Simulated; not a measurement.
# MgAu: how the settings move a relaxation

How sensitive is a relaxation of MgAu to its settings? A reference run comes first, then one run with altered input.

Program: an electronic-structure code. Level of theory: reference: DFT, r2SCAN, PAW with the program's default frozen-core files, scalar-relativistic; relaxation of cell and atoms. These are calculated values, not measurements.

1 further run of the same task is left out (set aside as unsound or not needed).

### Step 1. The structure to begin with

It takes space group Pm-3m (No. 221, cubic). Conventional cell: a = 3.259 Å, b = 3.259 Å, c = 3.259 Å, α = 90.00°, β = 90.00°, γ = 90.00°. Mg (site symmetry m-3m) has 8 Au at 2.82 Å as nearest neighbours. Au (site symmetry m-3m) is surrounded by 8 Mg at 2.82 Å.

Coordinates:

```
Mg Au
1.0
     3.25900    0.00000    0.00000
     0.00000    3.25900    0.00000
     0.00000    0.00000    3.25900
Mg Au
1 1
Direct
  0.50000 0.50000 0.50000
  0.00000 0.00000 0.00000
```

### Step 2. The reference run

input.yaml

```yaml
crystal:
  lattice:
    - [3.259, 0.0, 0.0]
    - [0.0, 3.259, 0.0]
    - [0.0, 0.0, 3.259]
  atoms:
    - { symbol: Mg, position: [0.5, 0.5, 0.5] }
    - { symbol: Au, position: [0.0, 0.0, 0.0] }
kpoints:
  mp_grid: { grid: [14, 14, 14] }
scf:
  occupations: { method: fermi_dirac, width: 0.1 }
hamiltonian:
  xc: r2scan
  pseudopotentials: { kind: paw }
relax:
  f_tol: 0.002
  max_steps: 80
  cell: {}
output:
  forces: true
  stress: true
  write_density: true
  write_potential: true
  elf: true
  volumetric_format: npy
```

The run is started by

```
> dft run input.yaml --threads 1 --pin off --max-ram 2560MiB --backend cpu --events-out ev --progress --plain --runs-dir out
```

Excerpt of the output:

```text
[...]
Basis set: ecut = 500 eV, 895 PW (Γ), exchange–correlation on 96×96×96 points (64 copies of the dense FFT grid, shifted against one another)
[...]
k-points: 120 of 2744
[...]
SCF iter   1: F=—  HF=-15091.125975 eV  |F-HF|=—  |Δ(HF+E_count)|=         —  Δρ=1.08e-2  dr2=4.60e-2  dr2_τ=1.25e-2  ethr=1.77e-3  ⟨swp⟩=5.0  Hψ=9753  notcnv=0
preconditioner: auto → none  [metal: Δε(μ)=0.039 eV  Ē_g=11.720 eV  σ=0.100 eV  W_gap=0.10  n_scr=6 (ndim 8)  ℏωp=22.8 eV  f_vac=0.000  D(μ)=0.50/eV (n_scr^D=0)  sad-step TF]
SCF iter   2: F=—  HF=-15091.143303 eV  |F-HF|=—  |Δ(HF+E_count)|=   1.73e-2  Δρ=4.56e-3  dr2=1.06e-2  dr2_τ=7.88e-4  ethr=1.59e-4  ⟨swp⟩=2.9  Hψ=5270  notcnv=0  defer=13
[...]
relax step   1: F+E_penalty+E_count = -15091.14238087 eV  Δ(F+E_penalty+E_count) = +0.000e0 eV  max|allowed force component| = 3.846e-29 eV/Å  Δτ_max = 0.0000 Å  P = +1.091 GPa  Ω = 34.614 Å³  (7 SCF iters, dr2 threshold 1.00e-7 eV, accepted)
[...]
relax step   2: F+E_penalty+E_count = -15091.14281551 eV  Δ(F+E_penalty+E_count) = -4.346e-4 eV  max|allowed force component| = 2.695e-30 eV/Å  Δτ_max = 0.0000 Å  P = -0.753 GPa  Ω = 35.308 Å³  energy of the carried Pulay correction = -2.214e-4 eV  (6 SCF iter
[...]
relax step   3: F+E_penalty+E_count = -15091.14359925 eV  Δ(F+E_penalty+E_count) = -7.837e-4 eV  max|allowed force component| = 6.640e-30 eV/Å  Δτ_max = 0.0000 Å  P = -0.017 GPa  Ω = 35.021 Å³  energy of the carried Pulay correction = -1.305e-4 eV  (5 SCF iter
[...]
SCF iter   7: F=—  HF=-15091.143740 eV  |F-HF|=—  |Δ(HF+E_count)|=  2.91e-11  Δρ=2.57e-7  dr2=3.93e-11  dr2_τ=1.62e-12  ethr=1.00e-12  ⟨swp⟩=1.8  Hψ=2871  notcnv=0
SCF iter   8: F=-15091.143740 eV  HF=-15091.143740 eV  |F-HF|=7.28e-12  |Δ(HF+E_count)|=  5.46e-12  Δρ=5.29e-8  dr2=1.56e-12  dr2_τ=2.50e-14  ethr=1.00e-12  ⟨swp⟩=5.6  Hψ=8829  notcnv=0
[...]
relax step   4: F+E_penalty+E_count = -15091.14373974 eV  Δ(F+E_penalty+E_count) = -1.405e-4 eV  max|allowed force component| = 1.676e-30 eV/Å  Δτ_max = 0.0000 Å  P = -0.016 GPa  Ω = 35.021 Å³  stress off target by 1.59e-2 GPa  SCF on the basis re-selected at 
[...]
SCF converged after 8 iterations
Free energy (F): -15091.143740 eV
[...]
E sigma→0 (E₀):  -15091.135454 eV
[...]
Fermi energy:    14.063714 eV
[...]
  P = ⅓ Tr σ = -0.0159 GPa (-0.159 kbar)
[...]
--- Relaxed structure (3 steps of the walk, 3 accepted, 1 SCFs on fresh bases) ---
[...]
```

Wall time 28 s (1 thread of Arm Neoverse V2, shared host); peak memory 0.44 GiB.

### Step 3. Changing settings: mp_grid.grid [18, 18, 18]

Edit input.yaml of step 2 so:

```diff
@@ -9,3 +9,3 @@
 kpoints:
-  mp_grid: { grid: [14, 14, 14] }
+  mp_grid: { grid: [18, 18, 18] }
 scf:
@@ -22,5 +22 @@
   stress: true
-  write_density: true
-  write_potential: true
-  elf: true
-  volumetric_format: npy
```

The run is started by

```
> dft run input.yaml --threads 1 --pin off --max-ram 2560MiB --backend cpu --events-out ev --progress --plain --runs-dir out
```

Output:

```text
Engine: dft
Pseudopotentials: kind: paw
Pseudopotential: Mg, paw, valence charge 10, recommended cutoff 500 eV (meta_gga), Mg.paw
Pseudopotential: Au, paw, valence charge 19, recommended cutoff 500 eV (meta_gga), Au.paw
Functional definition: r2SCAN
  parameter k0 = 0.174
  parameter k1 = 0.065
  parameter a1 = 4.9479
  exchange = r2scan_x(k0 = k0, k1 = k1, a1 = a1)
  correlation = r2scan_c
Crystal: 2 atoms, lattice volume = 34.614 Å³
Basis set: ecut = 500 eV, 895 PW (Γ), exchange–correlation on 96×96×96 points (64 copies of the dense FFT grid, shifted against one another)
Bands: 19, of which v1, the nominal top of the filled ones, is band 15 counted from 1 (14 counted from 0)
Symmetry: 48 space group operations
Space group: Pm-3m (ITA 221), of the structure as read, at distance tolerance 3.3e-5 Å
k-points: 220 of 5832
Non-local potential: Mg, projectors of the file, l = 0: 3, l = 1: 2, l = 2: 1
Non-local potential: Au, projectors of the file, l = 0: 3, l = 1: 2, l = 2: 2, l = 3: 1
PAW form: soft (Blöchl's): semilocal exchange-correlation on the pseudo side does not see the compensation charge
PAW frozen core: Mg, regenerated for the run's functional (the file was generated under x = pbe(κ = 0.804, μ = 0.2195149727645171), c = pbe(β = 0.06672455060314922))
PAW frozen core: Au, regenerated for the run's functional (the file was generated under x = pbe(κ = 0.804, μ = 0.2195149727645171), c = pbe(β = 0.06672455060314922))
PAW one-centre angular grid: Mg, 302 points (default); XC on 224 Gauss nodes
PAW one-centre angular grid: Au, 590 points (default); XC on 160 Gauss nodes
Initial density: superposition of atomic densities (neutral atoms: chi_scale 0, normalization atom), corrected by the library's trained network
Initial wavefunctions: pseudopotential atomic-orbital guess
Functional: x = r2scan, c = r2scan; τ floored in thin density (d = 2e-4 eV/Å³)
SCF iter   1: F=—  HF=-15091.124607 eV  |F-HF|=—  |Δ(HF+E_count)|=         —  Δρ=1.07e-2  dr2=4.54e-2  dr2_τ=1.24e-2  ethr=1.77e-3  ⟨swp⟩=5.0  Hψ=17880  notcnv=0
preconditioner: auto → none  [metal: Δε(μ)=0.088 eV  Ē_g=11.738 eV  σ=0.100 eV  W_gap=0.22  n_scr=6 (ndim 8)  ℏωp=22.8 eV  f_vac=0.000  D(μ)=0.50/eV (n_scr^D=0)  sad-step TF]
SCF iter   2: F=—  HF=-15091.141864 eV  |F-HF|=—  |Δ(HF+E_count)|=   1.73e-2  Δρ=4.54e-3  dr2=1.04e-2  dr2_τ=7.85e-4  ethr=1.56e-4  ⟨swp⟩=2.9  Hψ=9664  notcnv=0  defer=23
SCF iter   3: F=—  HF=-15091.140877 eV  |F-HF|=—  |Δ(HF+E_count)|=   9.86e-4  Δρ=1.51e-3  dr2=6.21e-4  dr2_τ=1.34e-4  ethr=3.59e-5  ⟨swp⟩=2.0  Hψ=5585  notcnv=0  defer=23
SCF iter   4: F=—  HF=-15091.140962 eV  |F-HF|=—  |Δ(HF+E_count)|=   8.49e-5  Δρ=3.68e-4  dr2=9.18e-5  dr2_τ=1.26e-5  ethr=2.14e-6  ⟨swp⟩=2.0  Hψ=7351  notcnv=0  defer=23
SCF iter   5: F=—  HF=-15091.140962 eV  |F-HF|=—  |Δ(HF+E_count)|=   3.92e-7  Δρ=9.95e-5  dr2=3.14e-6  dr2_τ=2.31e-7  ethr=3.16e-7  ⟨swp⟩=2.0  Hψ=5548  notcnv=0  defer=23
SCF iter   6: F=—  HF=-15091.140965 eV  |F-HF|=—  |Δ(HF+E_count)|=   2.99e-6  Δρ=1.62e-5  dr2=1.40e-7  dr2_τ=7.08e-9  ethr=1.08e-8  ⟨swp⟩=2.2  Hψ=6085  notcnv=0  defer=23
SCF iter   7: F=-15091.140965 eV  HF=-15091.140965 eV  |F-HF|=1.42e-9  |Δ(HF+E_count)|=   4.96e-8  Δρ=2.21e-6  dr2=1.94e-9  dr2_τ=6.52e-11  ethr=3.45e-10  ⟨swp⟩=4.3  Hψ=13444  notcnv=0
SCF 1 converged in 7 iterations: F = -15091.140965 eV  dr2 = 1.94e-9
relax step   1: F+E_penalty+E_count = -15091.14096496 eV  Δ(F+E_penalty+E_count) = +0.000e0 eV  max|allowed force component| = 5.456e-30 eV/Å  Δτ_max = 0.0000 Å  P = +1.072 GPa  Ω = 34.614 Å³  (7 SCF iters, dr2 threshold 1.00e-7 eV, accepted)
Crystal: 2 atoms, lattice volume = 35.295 Å³
Initial density: handed on by an earlier stage of this run
Initial wavefunctions: those handed on with the density
iter 1 solved again at ethr=1.78e-5 eV; its pass at ethr=3.10e-3 eV (dr2=5.16e-3 eV) is discarded
SCF iter   1: F=—  HF=-15091.128156 eV  |F-HF|=—  |Δ(HF+E_count)|=         —  Δρ=3.03e-3  dr2=5.44e-3  dr2_τ=1.05e-2  ethr=1.78e-5  ⟨swp⟩=1.1  Hψ=22986  notcnv=0
preconditioner: auto → none  [metal: Δε(μ)=0.063 eV  Ē_g=11.479 eV  σ=0.100 eV  W_gap=0.16  n_scr=6 (ndim 8)  ℏωp=22.5 eV  f_vac=0.000  D(μ)=0.51/eV (n_scr^D=0)]
SCF iter   2: F=—  HF=-15091.142062 eV  |F-HF|=—  |Δ(HF+E_count)|=   1.39e-2  Δρ=2.60e-3  dr2=2.39e-3  dr2_τ=5.58e-4  ethr=1.78e-5  ⟨swp⟩=2.0  Hψ=7308  notcnv=0
SCF iter   3: F=—  HF=-15091.141408 eV  |F-HF|=—  |Δ(HF+E_count)|=   6.55e-4  Δρ=6.15e-4  dr2=7.23e-5  dr2_τ=7.93e-6  ethr=8.23e-6  ⟨swp⟩=2.0  Hψ=5347  notcnv=0
SCF iter   4: F=—  HF=-15091.141398 eV  |F-HF|=—  |Δ(HF+E_count)|=   9.38e-6  Δρ=2.24e-4  dr2=1.82e-5  dr2_τ=1.44e-6  ethr=2.49e-7  ⟨swp⟩=2.0  Hψ=7497  notcnv=0
SCF iter   5: F=—  HF=-15091.141394 eV  |F-HF|=—  |Δ(HF+E_count)|=   4.36e-6  Δρ=3.60e-5  dr2=4.01e-7  dr2_τ=1.27e-8  ethr=6.27e-8  ⟨swp⟩=2.0  Hψ=5506  notcnv=0
SCF iter   6: F=-15091.141394 eV  HF=-15091.141394 eV  |F-HF|=5.36e-9  |Δ(HF+E_count)|=   1.07e-7  Δρ=6.50e-6  dr2=1.32e-8  dr2_τ=3.18e-10  ethr=6.90e-10  ⟨swp⟩=4.3  Hψ=12966  notcnv=0
SCF 2 converged in 6 iterations: F = -15091.141394 eV  dr2 = 1.32e-8
relax step   2: F+E_penalty+E_count = -15091.14139388 eV  Δ(F+E_penalty+E_count) = -4.289e-4 eV  max|allowed force component| = 7.954e-30 eV/Å  Δτ_max = 0.0000 Å  P = -0.734 GPa  Ω = 35.295 Å³  energy of the carried Pulay correction = -2.176e-4 eV  (6 SCF iters, dr2 threshold 2.00e-7 eV, accepted)
Crystal: 2 atoms, lattice volume = 35.015 Å³
iter 1 solved again at ethr=2.44e-6 eV; its pass at ethr=3.10e-3 eV (dr2=7.08e-4 eV) is discarded
SCF iter   1: F=—  HF=-15091.140056 eV  |F-HF|=—  |Δ(HF+E_count)|=         —  Δρ=1.19e-3  dr2=8.47e-4  dr2_τ=1.73e-3  ethr=2.44e-6  ⟨swp⟩=2.2  Hψ=21221  notcnv=0
preconditioner: auto → none  [metal: Δε(μ)=0.064 eV  Ē_g=11.514 eV  σ=0.100 eV  W_gap=0.16  n_scr=6 (ndim 8)  ℏωp=22.6 eV  f_vac=0.000  D(μ)=0.51/eV (n_scr^D=0)]
SCF iter   2: F=—  HF=-15091.142241 eV  |F-HF|=—  |Δ(HF+E_count)|=   2.19e-3  Δρ=9.87e-4  dr2=3.39e-4  dr2_τ=8.16e-5  ethr=2.44e-6  ⟨swp⟩=2.0  Hψ=6926  notcnv=0
SCF iter   3: F=—  HF=-15091.142143 eV  |F-HF|=—  |Δ(HF+E_count)|=   9.82e-5  Δρ=2.31e-4  dr2=9.99e-6  dr2_τ=1.11e-6  ethr=1.17e-6  ⟨swp⟩=2.0  Hψ=5387  notcnv=0
SCF iter   4: F=—  HF=-15091.142144 eV  |F-HF|=—  |Δ(HF+E_count)|=   4.47e-7  Δρ=6.70e-5  dr2=1.62e-6  dr2_τ=1.23e-7  ethr=3.44e-8  ⟨swp⟩=2.0  Hψ=7377  notcnv=0
SCF iter   5: F=-15091.142143 eV  HF=-15091.142143 eV  |F-HF|=1.82e-8  |Δ(HF+E_count)|=   3.31e-7  Δρ=7.46e-6  dr2=8.75e-9  dr2_τ=2.15e-9  ethr=6.90e-10  ⟨swp⟩=3.1  Hψ=16778  notcnv=0
SCF 3 converged in 5 iterations: F = -15091.142143 eV  dr2 = 8.75e-9
relax step   3: F+E_penalty+E_count = -15091.14214334 eV  Δ(F+E_penalty+E_count) = -7.495e-4 eV  max|allowed force component| = 9.696e-30 eV/Å  Δτ_max = 0.0000 Å  P = -0.016 GPa  Ω = 35.015 Å³  energy of the carried Pulay correction = -1.286e-4 eV  (5 SCF iters, dr2 threshold 2.00e-7 eV, accepted)
Initial wavefunctions: pseudopotential atomic-orbital guess (no wavefunctions were taken with the density)
iter 1 solved again at ethr=1.05e-8 eV; its pass at ethr=3.10e-3 eV (dr2=3.06e-6 eV) is discarded
SCF iter   1: F=—  HF=-15091.141516 eV  |F-HF|=—  |Δ(HF+E_count)|=         —  Δρ=5.07e-4  dr2=1.66e-6  dr2_τ=1.79e-7  ethr=1.05e-8  ⟨swp⟩=4.2  Hψ=31944  notcnv=0
preconditioner: auto → none  [metal: Δε(μ)=0.064 eV  Ē_g=11.523 eV  σ=0.100 eV  W_gap=0.16  n_scr=6 (ndim 8)  ℏωp=22.6 eV  f_vac=0.000  D(μ)=0.51/eV (n_scr^D=0)]
SCF iter   2: F=—  HF=-15091.142061 eV  |F-HF|=—  |Δ(HF+E_count)|=   5.44e-4  Δρ=2.53e-4  dr2=4.53e-7  dr2_τ=8.46e-6  ethr=5.72e-9  ⟨swp⟩=2.0  Hψ=6721  notcnv=0
SCF iter   3: F=—  HF=-15091.142272 eV  |F-HF|=—  |Δ(HF+E_count)|=   2.11e-4  Δρ=4.20e-5  dr2=4.17e-7  dr2_τ=1.67e-7  ethr=1.56e-9  ⟨swp⟩=2.0  Hψ=7197  notcnv=0
SCF iter   4: F=—  HF=-15091.142275 eV  |F-HF|=—  |Δ(HF+E_count)|=   2.80e-6  Δρ=6.48e-6  dr2=5.27e-9  dr2_τ=3.41e-9  ethr=1.44e-9  ⟨swp⟩=2.0  Hψ=5595  notcnv=0
SCF iter   5: F=—  HF=-15091.142275 eV  |F-HF|=—  |Δ(HF+E_count)|=   9.28e-8  Δρ=2.29e-6  dr2=6.77e-10  dr2_τ=1.37e-10  ethr=1.82e-11  ⟨swp⟩=2.0  Hψ=6412  notcnv=0
SCF iter   6: F=—  HF=-15091.142275 eV  |F-HF|=—  |Δ(HF+E_count)|=   7.81e-9  Δρ=5.87e-7  dr2=2.12e-10  dr2_τ=1.07e-11  ethr=2.33e-12  ⟨swp⟩=2.0  Hψ=7199  notcnv=0
SCF iter   7: F=—  HF=-15091.142275 eV  |F-HF|=—  |Δ(HF+E_count)|=  3.64e-11  Δρ=2.61e-7  dr2=4.07e-11  dr2_τ=1.64e-12  ethr=1.00e-12  ⟨swp⟩=1.8  Hψ=5338  notcnv=0
SCF iter   8: F=-15091.142275 eV  HF=-15091.142275 eV  |F-HF|=3.64e-12  |Δ(HF+E_count)|=    0.00e0  Δρ=5.56e-8  dr2=1.74e-12  dr2_τ=2.75e-14  ethr=1.00e-12  ⟨swp⟩=5.6  Hψ=16248  notcnv=0
SCF 4 converged in 8 iterations: F = -15091.142275 eV  dr2 = 1.74e-12
relax step   4: F+E_penalty+E_count = -15091.14227489 eV  Δ(F+E_penalty+E_count) = -1.316e-4 eV  max|allowed force component| = 3.846e-30 eV/Å  Δτ_max = 0.0000 Å  P = -0.015 GPa  Ω = 35.015 Å³  stress off target by 1.52e-2 GPa  SCF on the basis re-selected at this cell (its energy is not comparable with the rows above)  (8 SCF iters)
basis re-selected at this cell: Δ(F+E_penalty+E_count) = -1.316e-4 eV, ΔP = +0.001 GPa vs the last step (what re-selecting the basis moved, of the pressure what is left beyond the Pulay correction that the steps carried, after the strain that the cell walked since its last selection, with what the two solves' SCF thresholds leave and, on support functions, any second-order correction that the steps lacked; it is no measure of the basis error at this ecutwfc). This SCF's stress stands 1.52e-2 GPa from its target on what of the cell is left free (relax.cell.stress_tol is 5.00e-2 GPa) and its largest allowed force component is 3.85e-30 eV/Å (relax.f_tol is 2.00e-3 eV/Å): within both
SCF converged after 8 iterations
Free energy (F): -15091.142275 eV
Harris-Foulkes:  -15091.142275 eV  (|F-HF|=3.64e-12)
Internal energy: -15091.125302 eV  (E = F + TS)
E sigma→0 (E₀):  -15091.133789 eV
Entropy (-TS):   -0.016973 eV (-8.486 meV/atom)
Fermi energy:    14.048224 eV
--- Per-component energies (eV) ---
  E_band       = -647.459803
  E_kinetic    = 681.517400
  E_local      = -3482.620431  (includes V_loc(G=0)·N_el)
  E_nonlocal   = 168.520457
  E_hartree    = 1363.534622
  E_xc         = -246.606023
  E_vxc        = -349.526993  (∫ρ·V_xc dr)
  E_paw        = -10026.067219  (= ΣΔE_a)
  E_vpaw       = -417.001560  (= ΣTr[D̂ρ^β])
  E_aug_tail   = 0.000703  (compensation charges beyond the density's cutoff)
  E_vtau       = 24.581359  (kinetic-family band-sum trace: ∫τ·v_τ [+ j·A + Jᵃ·Aᵃ] dr)
  E_ewald      = -3549.202280
  E_core_change = -0.202532  (= ΣΔE_core)
  E_smearing   = -0.016973  (= −TS)
  E_closure    = 0.000000  (closes the sum)
  Σ components = -15091.142275   (vs F -15091.142275, Δ=0.00e0)
--- Forces (eV/Å), atoms counted from 1 ---
  atom   1  Mg     0.00000000     0.00000000     0.00000000
  atom   2  Au    -0.00000000    -0.00000000    -0.00000000
  max |Σ_I F_I| component: 7.03e-30 eV/Å
--- Stress (GPa, compression-positive) ---
       -0.015233       0.000000      -0.000000
        0.000000      -0.015233      -0.000000
       -0.000000      -0.000000      -0.015233
  P = ⅓ Tr σ = -0.0152 GPa (-0.152 kbar)
--- Relaxed structure (3 steps of the walk, 3 accepted, 1 SCFs on fresh bases) ---
  F+E_penalty+E_count = -15091.14227489 eV   max|allowed force component| = 3.846e-30 eV/Å   (the final SCF, on the basis selected at the relaxed cell)
  cell:  # Å, volume = 35.0153 Å³
    - [3.2715432423902535, -2.5679065925163148e-34, 1.2839532962581572e-34]
    - [-6.419766481290785e-34, 3.2715432423902535, 0.0]
    - [1.925929944387236e-34, 0.0, 3.2715432423902535]
  atoms:
    - { symbol: Mg, position: [0.5, 0.5, 0.5] }
    - { symbol: Au, position: [-2.3392061051030106e-35, -1.0772659694533907e-36, -6.155805539752057e-37] }
```

Run time: 46 s. Hardware: 1 thread of Arm Neoverse V2, shared host; peak memory 0.49 GiB.

Changing the k-point mesh moves the energy by +0.7 meV/atom. Sampling errors of the energy have no fixed sign.

### Step 4. All runs together

```tsv
run	ending	energy change	pressure (GPa)	gap (eV)	force (eV/Å)	cycles	time
reference	converged	0	0.0	0.00	0.00	26	28 s
1: mp_grid.grid [18, 18, 18]	converged	+0.7 meV/atom	0.0	0.00	0.00	26	46 s
```

Times don't compare one to one where runs were asked for different outputs or read a saved state (see the inputs); cycles may leave out searches for a lower state.

**Reading.** Changing the k-point mesh moves the energy by +0.7 meV/atom. Sampling errors of the energy have no fixed sign.
